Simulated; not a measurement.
# GaPNH (triplet): one geometry, many settings at distance Ga1–N2 = 1.821 Å

What do other methods and options give for GaPNH (triplet) at this geometry, and how long do they take?

The runs use an electronic-structure code, Gaussian basis; the settings change from run to run.

31 further runs of the same task are left out: 6 for a known fault of the program, 1 for a mislabelled method, 21 that didn't finish, 3 set aside as unsound or not needed.

## (1) The system

The geometry derives from a PBE0/def2-TZVP stationary point (not a proven minimum). One bond is set to the value named and the two fragments are kept rigid. No spin-orbit coupling is included. The filled d shell of Ga may be among the frozen orbitals whatever the setting's name suggests; the logs give the count.

4 atoms, charge 0, spin multiplicity 3.

Atoms are counted from 1 here; the program's logs count them from 0.

Bond lengths: Ga1–N2 1.821 Å, Ga1–H4 1.580 Å, N2–P3 1.530 Å. Angles: N2–Ga1–H4 120.1°, Ga1–N2–P3 169.0°.

## (2) BCCD/cc-pVDZ

Input file in.yaml:

```yaml
crystal:
  periodic: [false, false, false]
  atoms:
    - {symbol: Ga, position_ang: [0.000001, -0.379916, 1.053510]}
    - {symbol: N, position_ang: [-0.000047, -0.190704, -0.757137]}
    - {symbol: P, position_ang: [0.000010, -0.326191, -2.280879]}
    - {symbol: H, position_ang: [0.000037, 0.896811, 1.984506]}
basis:
  gaussian: {orbitals: cc-pVDZ}
magnetization: {spin_polarized: true, initial_magnetization: 2}
hamiltonian: {xc: {name: PBE0}}
correlation: {method: bccd, electrons: outside_noble_gas}
```

Run with:

```console
$ dft run in.yaml --threads 1 --pin off --events-out ev --progress --plain --max-ram 2393MiB
```

The program printed (excerpt; [...] marks lines left out):

```text
Functional definition: PBE0
  name "PBE0"
  cite "Adamo & Barone, J. Chem. Phys. 110, 6158 (1999) doi:10.1063/1.478522"
  cite "Perdew, Burke & Ernzerhof, Phys. Rev. Lett. 77, 3865 (1996) doi:10.1103/PhysRevLett.77.3865"
  parent pbe
[...]
694 factors; integrals over basis functions are off by at most 9.5e-4 eV
[...]
mean field -63157.92100520 eV, -2321.0107869646 hartree, gradient 2.3e-6 eV, S^2 2.019364; 2 other end points of the search recorded, 0 dependent functions left out
20 core orbitals not correlated: weight in the atoms' cores, before any rotation towards them, 0.946 or more for the frozen orbitals, at most 0.050 for the correlated occupied ones
reference -63100.61947091 eV, -2318.9049944198 hartree; 8, 6 occupied and 36, 38 virtual orbitals, 694 factors
second order -9.18108698 eV of doubles, -0.34397294 eV of singles
cycle   1  -9.04843794 eV  change    4.7e-1 eV  update   1.2e-1
[...]
cycle  16  -9.57125167 eV  change    6.6e-7 eV  update   3.9e-6
Total energy: -63110.19072257 eV, -2319.2567314309 hartree
```

It took 7 s on 1 thread of Arm Neoverse V2, shared host.

From the report: ⟨S²⟩ of the determinant 2.019 (pure triplet: 2.00); correlation -9.5713 eV; largest double amplitude 0.06.

## (3) MP2 on UHF/cc-pVDZ

Changes to in.yaml since step 2:

```diff
@@ -10,3 +10,4 @@
 magnetization: {spin_polarized: true, initial_magnetization: 2}
-hamiltonian: {xc: {name: PBE0}}
-correlation: {method: bccd, electrons: outside_noble_gas}
+correlation: {method: mp2, electrons: outside_noble_gas}
+scf: {lower_state_search: off}
+output: {forces: true}
```

Same command.

The program printed (excerpt; [...] marks lines left out):

```text
Functional definition: HF
  name "HF"
  cite "Fock, Z. Phys. 61, 126 (1930) doi:10.1007/BF01340294"
  parent pbe
[...]
694 factors; integrals over basis functions are off by at most 9.5e-4 eV
[...]
mean field -63101.50010479 eV, -2318.9373571182 hartree, gradient 2.0e-6 eV, S^2 2.273671; 0 other end points of the search recorded, 0 dependent functions left out
20 core orbitals not correlated: weight in the atoms' cores, before any rotation towards them, 0.920 or more for the frozen orbitals, at most 0.079 for the correlated occupied ones
reference -63101.50010479 eV, -2318.9373571182 hartree; 8, 6 occupied and 36, 38 virtual orbitals, 694 factors
second order -7.88831275 eV of doubles, -0.00000000 eV of singles
[...]
Total energy: -63109.38841754 eV, -2319.2272472647 hartree
Atom 0 at     0.000001    -0.379916     1.053510 Å, force    -0.000007    -0.246954     0.607504 eV/Å
Atom 1 at    -0.000047    -0.190704    -0.757137 Å, force     0.000124    -0.204096    -3.032694 eV/Å
Atom 2 at     0.000010    -0.326191    -2.280879 Å, force    -0.000118     0.265290     2.342249 eV/Å
Atom 3 at     0.000037     0.896811     1.984506 Å, force     0.000001     0.185760     0.082941 eV/Å
Dipole moment:     0.000024    -0.110747    -0.273386 e Å
Checks for a lower state left out: starts, cluster_reference, orbital_swaps, neighbouring_geometries, increment
```

It took 2.5 s on 1 thread of Arm Neoverse V2, shared host.

From the report: ⟨S²⟩ of the determinant 2.274 (pure triplet: 2.00).

## (4) HF/6-31G

Changes to in.yaml since step 3:

```diff
@@ -8,6 +8,6 @@
 basis:
-  gaussian: {orbitals: cc-pVDZ}
+  gaussian: {orbitals: 6-31G}
 magnetization: {spin_polarized: true, initial_magnetization: 2}
-correlation: {method: mp2, electrons: outside_noble_gas}
-scf: {lower_state_search: off}
-output: {forces: true}
+hamiltonian: {xc: hf}
+accuracy: high
+output: {orbitals: {seedname: orbitals}}
```

Same command.

The program printed (excerpt; [...] marks lines left out):

```text
Functional definition: HF
  name "HF"
  cite "Fock, Z. Phys. 61, 126 (1930) doi:10.1007/BF01340294"
  parent pbe
[...]
1014 factors; integrals over basis functions are off by at most 2.3e-8 eV
[...]
mean field -63091.38049576 eV, -2318.5654683454 hartree, gradient 1.7e-8 eV, S^2 2.331428; 4 other end points of the search recorded, 0 dependent functions left out
reference -63091.38049576 eV, -2318.5654683454 hartree; 28, 26 occupied and 25, 27 virtual orbitals, 1014 factors
Total energy: -63091.38049576 eV, -2318.5654683454 hartree
```

Wall time 3.4 s (1 thread of Arm Neoverse V2, shared host).

From the report: ⟨S²⟩ of the determinant 2.331 (pure triplet: 2.00).

## (5) BCCD on UHF/def2-SVP

Changes to in.yaml since step 4:

```diff
@@ -8,6 +8,6 @@
 basis:
-  gaussian: {orbitals: 6-31G}
+  gaussian: {orbitals: def2-SVP}
 magnetization: {spin_polarized: true, initial_magnetization: 2}
-hamiltonian: {xc: hf}
+correlation: {method: bccd, electrons: outside_noble_gas}
 accuracy: high
-output: {orbitals: {seedname: orbitals}}
+output: {forces: true}
```

Launched as before.

The program printed (excerpt; [...] marks lines left out):

```text
Functional definition: HF
  name "HF"
  cite "Fock, Z. Phys. 61, 126 (1930) doi:10.1007/BF01340294"
  parent pbe
[...]
1290 factors; integrals over basis functions are off by at most 5.0e-9 eV
[...]
mean field -63091.49323502 eV, -2318.5696114371 hartree, gradient 2.5e-8 eV, S^2 2.276096; 15 other end points of the search recorded, 0 dependent functions left out
determinant -63091.49323502 eV, -2318.5696114371 hartree, with singles and doubles -63100.35340640 eV, -2318.8952167296 hartree
determinant -63091.07795237 eV, -2318.5543500811 hartree, with singles and doubles -63099.84926392 eV, -2318.8766898349 hartree
determinant -63089.37108377 eV, -2318.4916238168 hartree, with singles and doubles -63097.15178936 eV, -2318.7775594733 hartree
determinant -63089.15592500 eV, -2318.4837168778 hartree, with singles and doubles -63099.94209435 eV, -2318.8801012903 hartree
[...]
reference -63091.49323502 eV, -2318.5696114371 hartree; 8, 6 occupied and 41, 43 virtual orbitals, 1290 factors
second order -7.80248631 eV of doubles, -0.00000000 eV of singles
cycle   1  -8.79027647 eV  change    7.7e-2 eV  update   3.5e-2
[...]
cycle  30  -8.82075603 eV  change   7.4e-10 eV  update   1.7e-9
WARN: the results are in doubt because among natural orbitals full CI differs from the method by -0.082 eV
[...]
Total energy: -63100.31399106 eV, -2318.8937682423 hartree
Atom 0 at     0.000001    -0.379916     1.053510 Å, force    -0.000015    -0.195427     0.447414 eV/Å
Atom 1 at    -0.000047    -0.190704    -0.757137 Å, force     0.000018     0.076767     0.491512 eV/Å
Atom 2 at     0.000010    -0.326191    -2.280879 Å, force    -0.000001    -0.034356    -1.000625 eV/Å
Atom 3 at     0.000037     0.896811     1.984506 Å, force    -0.000001     0.153016     0.061700 eV/Å
Dipole moment:     0.000020    -0.072799    -0.077909 e Å
In doubt: among natural orbitals full CI differs from the method by -0.082 eV
```

Wall time 64 s (1 thread of Arm Neoverse V2, shared host); peak memory 0.55 GiB.

From the report: ⟨S²⟩ of the determinant 2.276 (pure triplet: 2.00); correlation -8.8208 eV; largest double amplitude 0.06. The program marks this result as in doubt; its last lines say why.

## (6) The runs in one table

Where basis and cores are those of an earlier UCCSDT(Q)/cc-pVDZ run (-63110.9423 eV), and the state is the same kind, the miss against it is given. † marks a result that the program doubts.

| level | correlated | functions | energy (eV) | from UCCSDT(Q) (meV) | time |
| --- | --- | --- | --- | --- | --- |
| BCCD/cc-pVDZ (on PBE0 orbitals) | outside noble gas | 64 | -63110.1907 | 751.6 | 7 s |
| MP2 on UHF/cc-pVDZ | outside noble gas | 64 | -63109.3884 | 1553.9 | 2.5 s |
| HF/6-31G |  | 53 | -63091.3805 |  | 3.4 s |
| BCCD on UHF/def2-SVP † | outside noble gas | 69 | -63100.3140 |  | 64 s |

## (7) Results

| quantity | value |
| --- | --- |
| runs | 4 |
| quickest | MP2 on UHF/cc-pVDZ, 2.5 s |
| slowest | BCCD on UHF/def2-SVP †, 64 s |

What this shows: Total energies in different bases, with other cores or another treatment of relativity can't be set against each other. BCCD on UHF/def2-SVP † took 25 times as long as MP2 on UHF/cc-pVDZ; the jobs differ in more than the method. Among the correlated runs with a miss given, it spans +752 to +1554 meV. Cores frozen from Kohn-Sham orbitals shift the total energy.
